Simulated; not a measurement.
**Zr3O: how settings move the results**

This session on Zr3O sets out to see how the mixing step moves the results.

The COD entry's cell or inner coordinates are ideal or old and differ from later refinements, so a difference from it is no clean test against experiment.

Program: an electronic-structure code. Level of theory: DFT PBE, scalar-relativistic, plane waves, PAW. These are calculated values, not measurements.

3 further runs of the same task are left out: 1 for a broken database entry, 1 that didn't finish, 1 set aside as unsound or not needed. Runs told in other sessions of the task aren't counted.

## 1. The starting structure

It takes space group P6_322 (No. 182, hexagonal). The conventional cell has a = 5.617 Å, b = 5.617 Å, c = 5.185 Å, α = 90.00°, β = 90.00°, γ = 120.00°. Around Zr (site symmetry 2) lie 2 O at 2.28 Å. O (site symmetry 32) is surrounded by 6 Zr at 2.28 Å.

As a file:

```
CELL_PARAMETERS angstrom
5.61720 0.00000 0.00000
-2.80860 4.86464 0.00000
0.00000 0.00000 5.18500
ATOMIC_POSITIONS crystal
Zr 0.33330 0.00000 0.00000
Zr 0.33330 0.33330 0.50000
Zr 0.00000 0.33330 0.00000
Zr 0.66670 0.00000 0.50000
Zr 0.66670 0.66670 0.00000
Zr 0.00000 0.66670 0.50000
O 0.33333 0.66667 0.25000
O 0.66667 0.33333 0.75000
```

The structure comes from the Crystallography Open Database; it is used as listed.

## 2. The base run, which the others are set against

input.yaml reads:

```yaml
crystal:
  lattice:
    - [5.6172009101, 0.0, 0.0]
    - [-2.8086004551, 4.8646386863, 0.0]
    - [0.0, 0.0, 5.185]
  atoms:
    - { symbol: Zr, position: [0.3333, 0.0, 0.0] }
    - { symbol: Zr, position: [0.3333, 0.3333, 0.5] }
    - { symbol: Zr, position: [0.0, 0.3333, 0.0] }
    - { symbol: Zr, position: [0.6667, 0.0, 0.5] }
    - { symbol: Zr, position: [0.6667, 0.6667, 0.0] }
    - { symbol: Zr, position: [0.0, 0.6667, 0.5] }
    - { symbol: O, position: [0.3333333333, 0.6666666667, 0.25] }
    - { symbol: O, position: [0.6666666667, 0.3333333333, 0.75] }
basis:
  ecutwfc: 420
kpoints:
  mp_grid: { grid: [6, 6, 8] }
hamiltonian:
  xc: pbe
scf:
  occupations: { method: gaussian, width: 0.1 }
output:
  forces: true
  stress: true
  eigenvalues: true
  populations: true
  write_density: true
  write_potential: true
  elf: true
  volumetric_format: npy
```

It was run beforehand and gave: -3280.4986 eV/atom at zero smearing, pressure 1.87 GPa, largest force 0.465 eV/Å, no gap on the mesh, in 7 SCF cycles and 25 s.

## 3. Mixing step: 0.02

Changes to input.yaml since step 2:

```diff
@@ -22,2 +22,6 @@
   occupations: { method: gaussian, width: 0.1 }
+  mixing: { beta: 0.02 }
+  max_iter: 120
+  lower_state_search: "off"
+  initial_density: { chi_scale: 0, normalization: atom }
 output:
@@ -26,6 +30 @@
   eigenvalues: true
-  populations: true
-  write_density: true
-  write_potential: true
-  elf: true
-  volumetric_format: npy
```

Started as:

```console
$ dft run input.yaml --threads 2 --pin off --max-ram 5120MiB --backend cpu --events-out ev --progress --plain --runs-dir out
```

Log, shortened:

```text
Warning: RAYON_NUM_THREADS=2 ignored (pool sized by the plan → 2); use --threads N
[...]
Pseudopotentials: kind: paw
Pseudopotential: Zr, paw, valence charge 12, recommended cutoff 420 eV (normal), Zr.paw
Pseudopotential: O, paw, valence charge 6, recommended cutoff 420 eV (normal), O.paw
Functional definition: PBE
[...]
Crystal: 8 atoms, lattice volume = 141.684 Å³
Basis set: ecut = 420 eV, 2777 PW (Γ), exchange–correlation on 80×80×72 points (8 copies of the dense FFT grid, shifted against one another)
Bands: 51, of which v1, the nominal top of the filled ones, is band 42 counted from 1 (41 counted from 0)
Symmetry: 12 space group operations
Space group: P6322 (ITA 182), of the structure as read, at distance tolerance 5.2e-5 Å
k-points: 35 of 288 (time reversal used)
[...]
SCF iter   1: F=—  HF=-26246.432170 eV  |F-HF|=—  |Δ(HF+E_count)|=         —  Δρ=7.63e-2  dr2=9.37e0  ethr=3.10e-3  ⟨swp⟩=5.5  Hψ=6820  notcnv=0
[...]
SCF iter   9: F=-26244.001727 eV  HF=-26244.001727 eV  |F-HF|=3.25e-9  |Δ(HF+E_count)|=   7.64e-8  Δρ=3.14e-6  dr2=1.19e-8  ethr=1.19e-10  ⟨swp⟩=11.5  Hψ=6828  notcnv=0
[...]
SCF converged after 9 iterations
Free energy (F): -26244.001727 eV
[...]
E sigma→0 (E₀):  -26243.989124 eV
Entropy (-TS):   -0.025205 eV (-3.151 meV/atom)
Fermi energy:    14.939154 eV
[...]
--- Forces (eV/Å), atoms counted from 1 ---
  atom   1  Zr     0.46502346     0.00000000     0.00000000
  atom   2  Zr     0.23251173     0.40272213     0.00000000
  atom   3  Zr    -0.23251173     0.40272213     0.00000000
  atom   4  Zr    -0.46502346    -0.00000000     0.00000000
  atom   5  Zr    -0.23251173    -0.40272213     0.00000000
  atom   6  Zr     0.23251173    -0.40272213    -0.00000000
  atom   7  O      0.00000000    -0.00000000     0.00000000
  atom   8  O     -0.00000000     0.00000000    -0.00000000
[...]
--- Stress (GPa, compression-positive) ---
        1.735231      -0.000000       0.000000
       -0.000000       1.735231       0.000000
       -0.000000      -0.000000       2.145420
  P = ⅓ Tr σ = 1.8720 GPa (18.720 kbar)
--- Band table (eV; the first three rows and the last of 35) ---
[...]
```

Run time: 23 s. Hardware: 2 threads of Intel Xeon at 2.50GHz (Skylake/Cascade Lake), shared host; peak memory 0.49 GiB.

Result: -3280.4986 eV/atom at zero smearing, pressure 1.87 GPa, largest force 0.465 eV/Å and no gap on the mesh.

## 4. Mixing step: 0.1

Changes to input.yaml since step 3:

```diff
@@ -22,3 +22,3 @@
   occupations: { method: gaussian, width: 0.1 }
-  mixing: { beta: 0.02 }
+  mixing: { beta: 0.1 }
   max_iter: 120
```

Started as:

```console
$ dft run input.yaml --threads 2 --pin off --max-ram 5120MiB --backend cpu --events-out ev --progress --plain --runs-dir out
```

Log, shortened:

```text
Warning: RAYON_NUM_THREADS=2 ignored (pool sized by the plan → 2); use --threads N
[...]
[... 4 set-up lines as earlier in the session ...]
[...]
Crystal: 8 atoms, lattice volume = 141.684 Å³
Basis set: ecut = 420 eV, 2777 PW (Γ), exchange–correlation on 80×80×72 points (8 copies of the dense FFT grid, shifted against one another)
Bands: 51, of which v1, the nominal top of the filled ones, is band 42 counted from 1 (41 counted from 0)
[... 2 set-up lines as earlier in the session ...]
k-points: 35 of 288 (time reversal used)
[...]
SCF converged after 9 iterations
Free energy (F): -26244.001727 eV
[...]
E sigma→0 (E₀):  -26243.989124 eV
Entropy (-TS):   -0.025205 eV (-3.151 meV/atom)
Fermi energy:    14.939151 eV
[...]
--- Forces (eV/Å), atoms counted from 1 ---
  atom   1  Zr     0.46503106     0.00000000    -0.00000000
  atom   2  Zr     0.23251553     0.40272871     0.00000000
  atom   3  Zr    -0.23251553     0.40272871     0.00000000
  atom   4  Zr    -0.46503106    -0.00000000     0.00000000
  atom   5  Zr    -0.23251553    -0.40272871    -0.00000000
  atom   6  Zr     0.23251553    -0.40272871    -0.00000000
  atom   7  O     -0.00000000    -0.00000000     0.00000000
  atom   8  O      0.00000000     0.00000000     0.00000000
[...]
--- Stress (GPa, compression-positive) ---
        1.735227      -0.000000       0.000000
       -0.000000       1.735227       0.000000
        0.000000       0.000000       2.145396
  P = ⅓ Tr σ = 1.8720 GPa (18.720 kbar)
--- Band table (eV; the first three rows and the last of 35) ---
[...]
```

It took 24 s on 2 threads of Intel Xeon at 2.50GHz (Skylake/Cascade Lake), shared host; peak memory 0.49 GiB.

This run gives -3280.4986 eV/atom at zero smearing, pressure 1.87 GPa, largest force 0.465 eV/Å and no gap on the mesh.

## 5. Mixing step set to 0.2

Changes to input.yaml since step 4:

```diff
@@ -22,3 +22,3 @@
   occupations: { method: gaussian, width: 0.1 }
-  mixing: { beta: 0.1 }
+  mixing: { beta: 0.2 }
   max_iter: 120
```

Started as:

```console
$ dft run input.yaml --threads 2 --pin off --max-ram 5120MiB --backend cpu --events-out ev --progress --plain --runs-dir out
```

Log, shortened:

```text
Warning: RAYON_NUM_THREADS=2 ignored (pool sized by the plan → 2); use --threads N
[...]
[... 4 set-up lines as earlier in the session ...]
[...]
Crystal: 8 atoms, lattice volume = 141.684 Å³
Basis set: ecut = 420 eV, 2777 PW (Γ), exchange–correlation on 80×80×72 points (8 copies of the dense FFT grid, shifted against one another)
Bands: 51, of which v1, the nominal top of the filled ones, is band 42 counted from 1 (41 counted from 0)
[... 2 set-up lines as earlier in the session ...]
k-points: 35 of 288 (time reversal used)
[...]
SCF converged after 8 iterations
Free energy (F): -26244.001727 eV
[...]
E sigma→0 (E₀):  -26243.989124 eV
Entropy (-TS):   -0.025205 eV (-3.151 meV/atom)
Fermi energy:    14.939161 eV
[...]
--- Forces (eV/Å), atoms counted from 1 ---
  atom   1  Zr     0.46499450     0.00000000     0.00000000
  atom   2  Zr     0.23249725     0.40269705     0.00000000
  atom   3  Zr    -0.23249725     0.40269705    -0.00000000
  atom   4  Zr    -0.46499450    -0.00000000    -0.00000000
  atom   5  Zr    -0.23249725    -0.40269705     0.00000000
  atom   6  Zr     0.23249725    -0.40269705    -0.00000000
  atom   7  O     -0.00000000     0.00000000     0.00000000
  atom   8  O      0.00000000    -0.00000000     0.00000000
[...]
--- Stress (GPa, compression-positive) ---
        1.735342      -0.000000       0.000000
       -0.000000       1.735342       0.000000
       -0.000000      -0.000000       2.145493
  P = ⅓ Tr σ = 1.8721 GPa (18.721 kbar)
--- Band table (eV; the first three rows and the last of 35) ---
[...]
```

Run time: 23 s. Hardware: 2 threads of Intel Xeon at 2.50GHz (Skylake/Cascade Lake), shared host; peak memory 0.49 GiB.

Result: -3280.4986 eV/atom at zero smearing, pressure 1.87 GPa, largest force 0.465 eV/Å and no gap on the mesh.

## 6. Mixing step: 0.4

Changes to input.yaml since step 5:

```diff
@@ -22,3 +22,3 @@
   occupations: { method: gaussian, width: 0.1 }
-  mixing: { beta: 0.2 }
+  mixing: { beta: 0.4 }
   max_iter: 120
```

Started as:

```console
$ dft run input.yaml --threads 2 --pin off --max-ram 5120MiB --backend cpu --events-out ev --progress --plain --runs-dir out
```

Log, shortened:

```text
Warning: RAYON_NUM_THREADS=2 ignored (pool sized by the plan → 2); use --threads N
[...]
[... 4 set-up lines as earlier in the session ...]
[...]
Crystal: 8 atoms, lattice volume = 141.684 Å³
Basis set: ecut = 420 eV, 2777 PW (Γ), exchange–correlation on 80×80×72 points (8 copies of the dense FFT grid, shifted against one another)
Bands: 51, of which v1, the nominal top of the filled ones, is band 42 counted from 1 (41 counted from 0)
[... 2 set-up lines as earlier in the session ...]
k-points: 35 of 288 (time reversal used)
[...]
SCF converged after 8 iterations
Free energy (F): -26244.001727 eV
[...]
E sigma→0 (E₀):  -26243.989124 eV
Entropy (-TS):   -0.025205 eV (-3.151 meV/atom)
Fermi energy:    14.939160 eV
[...]
--- Forces (eV/Å), atoms counted from 1 ---
  atom   1  Zr     0.46501991     0.00000000     0.00000000
  atom   2  Zr     0.23250996     0.40271906     0.00000000
  atom   3  Zr    -0.23250996     0.40271906     0.00000000
  atom   4  Zr    -0.46501991    -0.00000000    -0.00000000
  atom   5  Zr    -0.23250996    -0.40271906    -0.00000000
  atom   6  Zr     0.23250996    -0.40271906     0.00000000
  atom   7  O      0.00000000    -0.00000000     0.00000000
  atom   8  O     -0.00000000    -0.00000000     0.00000000
[...]
--- Stress (GPa, compression-positive) ---
        1.735284      -0.000000      -0.000000
       -0.000000       1.735284       0.000000
        0.000000      -0.000000       2.145455
  P = ⅓ Tr σ = 1.8720 GPa (18.720 kbar)
--- Band table (eV; the first three rows and the last of 35) ---
[...]
```

Wall time 21 s (2 threads of Intel Xeon at 2.50GHz (Skylake/Cascade Lake), shared host); peak memory 0.49 GiB.

Read-out: -3280.4986 eV/atom at zero smearing, pressure 1.87 GPa, largest force 0.465 eV/Å and no gap on the mesh.

## 7. Mixing step: 0.6

Changes to input.yaml since step 6:

```diff
@@ -22,3 +22,3 @@
   occupations: { method: gaussian, width: 0.1 }
-  mixing: { beta: 0.4 }
+  mixing: { beta: 0.6 }
   max_iter: 120
```

Started as:

```console
$ dft run input.yaml --threads 2 --pin off --max-ram 5120MiB --backend cpu --events-out ev --progress --plain --runs-dir out
```

Log, shortened:

```text
Warning: RAYON_NUM_THREADS=2 ignored (pool sized by the plan → 2); use --threads N
[...]
[... 4 set-up lines as earlier in the session ...]
[...]
Crystal: 8 atoms, lattice volume = 141.684 Å³
Basis set: ecut = 420 eV, 2777 PW (Γ), exchange–correlation on 80×80×72 points (8 copies of the dense FFT grid, shifted against one another)
Bands: 51, of which v1, the nominal top of the filled ones, is band 42 counted from 1 (41 counted from 0)
[... 2 set-up lines as earlier in the session ...]
k-points: 35 of 288 (time reversal used)
[...]
SCF converged after 8 iterations
Free energy (F): -26244.001727 eV
[...]
E sigma→0 (E₀):  -26243.989124 eV
Entropy (-TS):   -0.025205 eV (-3.151 meV/atom)
Fermi energy:    14.939146 eV
[...]
--- Forces (eV/Å), atoms counted from 1 ---
  atom   1  Zr     0.46501011     0.00000000     0.00000000
  atom   2  Zr     0.23250506     0.40271057     0.00000000
  atom   3  Zr    -0.23250506     0.40271057     0.00000000
  atom   4  Zr    -0.46501011    -0.00000000     0.00000000
  atom   5  Zr    -0.23250506    -0.40271057     0.00000000
  atom   6  Zr     0.23250506    -0.40271057     0.00000000
  atom   7  O      0.00000000    -0.00000000     0.00000000
  atom   8  O     -0.00000000     0.00000000     0.00000000
[...]
--- Stress (GPa, compression-positive) ---
        1.735197      -0.000000       0.000000
       -0.000000       1.735197       0.000000
       -0.000000       0.000000       2.145370
  P = ⅓ Tr σ = 1.8719 GPa (18.719 kbar)
--- Band table (eV; the first three rows and the last of 35) ---
[...]
```

Wall time 21 s (2 threads of Intel Xeon at 2.50GHz (Skylake/Cascade Lake), shared host); peak memory 0.49 GiB.

Result: -3280.4986 eV/atom at zero smearing, pressure 1.87 GPa, largest force 0.465 eV/Å and no gap on the mesh.

## 8. What the mixing step changes

All start from plain superposed atomic densities.

```tsv
mixing step	converged	SCF cycles	energy above the lowest (meV/atom)	CPU time
0.02	yes	9	0.00	44 s
0.1	yes	9	0.00	46 s
0.2	yes	8	0.00	45 s
0.4	yes	8	0.00	40 s
0.6	yes	8	0.00	41 s
```

The times were taken beside other jobs on the same host; read them as orders of magnitude.

Residual dr2 (eV) at cycles 1, 3, 5 and 9:

```tsv
mixing step	1	3	5	9
0.02	9.4e+00	3.5e-01	2.0e-03	1.2e-08
0.1	9.4e+00	3.6e-01	9.9e-04	4.3e-09
0.2	9.4e+00	3.3e-01	7.5e-04	done
0.4	9.4e+00	2.8e-01	4.0e-04	done
0.6	9.4e+00	2.6e-01	8.0e-04	done
```

## 9. Outcome

| quantity | value |
| --- | --- |
| fewest cycles, mixing step | 8 with 0.2, 0.4 and 0.6 |

In words: For the mixing step, the fewest cycles, 8, come with 0.2, 0.4 and 0.6; the most, 9, with 0.02 and 0.1. A difference of one cycle can be an accident of the threshold. The converged energies agree, as they must where the state is the same. The default mixer learns its step from the history of residuals, so the typed step mostly sets the first cycles. The listed cell is far from this method's equilibrium (1.9 GPa, forces up to 0.47 eV/Å), so its values are not those of the relaxed crystal.
